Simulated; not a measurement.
# K2GeTe: a trial structure relaxed

The task: take a trial cell of K2GeTe to zero force and stress.

Program: an electronic-structure code. Level of theory: DFT PBE, scalar-relativistic, plane waves, PAW. These are calculated values, not measurements.

## Step 1: Starting point

The structure is tetragonal, space group P-4m2 (No. 115). Conventional cell: a = 4.700 Å, b = 4.700 Å, c = 6.632 Å, α = 90.00°, β = 90.00°, γ = 90.00°. K (site symmetry 2mm) has 2 Ge at 2.81 Å and 2 Te at 2.95 Å as nearest neighbours. Around Ge (site symmetry -4m2) lie 4 K at 2.81 Å. Te (site symmetry -4m2) has 4 K at 2.95 Å as nearest neighbours.

As a file:

```cif
data_structure
_symmetry_space_group_name_H-M 'P-4m2'
_symmetry_Int_Tables_number 115
_cell_length_a 4.6997
_cell_length_b 4.6997
_cell_length_c 6.6321
_cell_angle_alpha 90.000
_cell_angle_beta 90.000
_cell_angle_gamma 90.000
_cell_volume 146.49
loop_
_atom_site_label
_atom_site_type_symbol
_atom_site_symmetry_multiplicity
_atom_site_Wyckoff_symbol
_atom_site_fract_x
_atom_site_fract_y
_atom_site_fract_z
_atom_site_occupancy
K1 K 2 g 0.50000 0.00000 0.76848 1
Ge1 Ge 1 b 0.50000 0.50000 0.00000 1
Te1 Te 1 d 0.00000 0.00000 0.50000 1
```

Recipe of the guess: species swapped into a database cell of InGaAs2 (P-4m2, No. 115), with Te on the In sites, Ge on the Ga sites and K on the As sites. The dimensions are guesses.

## Step 2: A first look at the guess

The input, input.yaml:

```yaml
crystal:
  lattice:
    - [4.69972674, 0.0, 0.0]
    - [0.0, 4.69972674, 0.0]
    - [0.0, 0.0, 6.63206117]
  atoms:
    - { symbol: K, position: [0.5, 0.0, 0.768475] }
    - { symbol: K, position: [0.0, 0.5, 0.231525] }
    - { symbol: Ge, position: [0.5, 0.5, 0.0] }
    - { symbol: Te, position: [0.0, 0.0, 0.5] }
basis:
  ecutwfc: 420
kpoints:
  mp_grid: { grid: [4, 4, 4] }
hamiltonian:
  xc: pbe
scf:
  occupations: { method: gaussian, width: 0.1 }
  lower_state_search: "off"
output:
  forces: true
  stress: true
  eigenvalues: true
```

Command:

```bash
> dft run input.yaml --threads 1 --pin off --max-ram 2048MiB --backend cpu --events-out ev --progress --plain --runs-dir out
```

The program printed (excerpt; [...] marks lines left out):

```text
[...]
SCF converged after 10 iterations
Free energy (F): -14346.964563 eV
[...]
E sigma→0 (E₀):  -14346.939800 eV
Entropy (-TS):   -0.049526 eV (-12.381 meV/atom)
Fermi energy:    4.267783 eV
[...]
--- Forces (eV/Å), atoms counted from 1 ---
  atom   1  K     -0.00000000     0.00000000    -0.14357082
  atom   2  K     -0.00000000     0.00000000     0.14357082
  atom   3  Ge    -0.00000000    -0.00000000     0.00000000
  atom   4  Te    -0.00000000    -0.00000000     0.00000000
[...]
--- Stress (GPa, compression-positive) ---
        9.788143       0.000000       0.000000
        0.000000       9.788143       0.000000
        0.000000       0.000000       8.390076
  P = ⅓ Tr σ = 9.3221 GPa (93.221 kbar)
--- Band table (eV; the first three rows and the last of 18) ---
[...]
```

Wall time 7.2 s (1 thread of Arm Neoverse V2, shared host); peak memory 0.36 GiB.

From the probe: pressure 9.3 GPa, largest force 0.14 eV/Å, gap on this mesh none (metal). A cheap, loose relaxation comes first.

(Continued in part 2 of 3.)
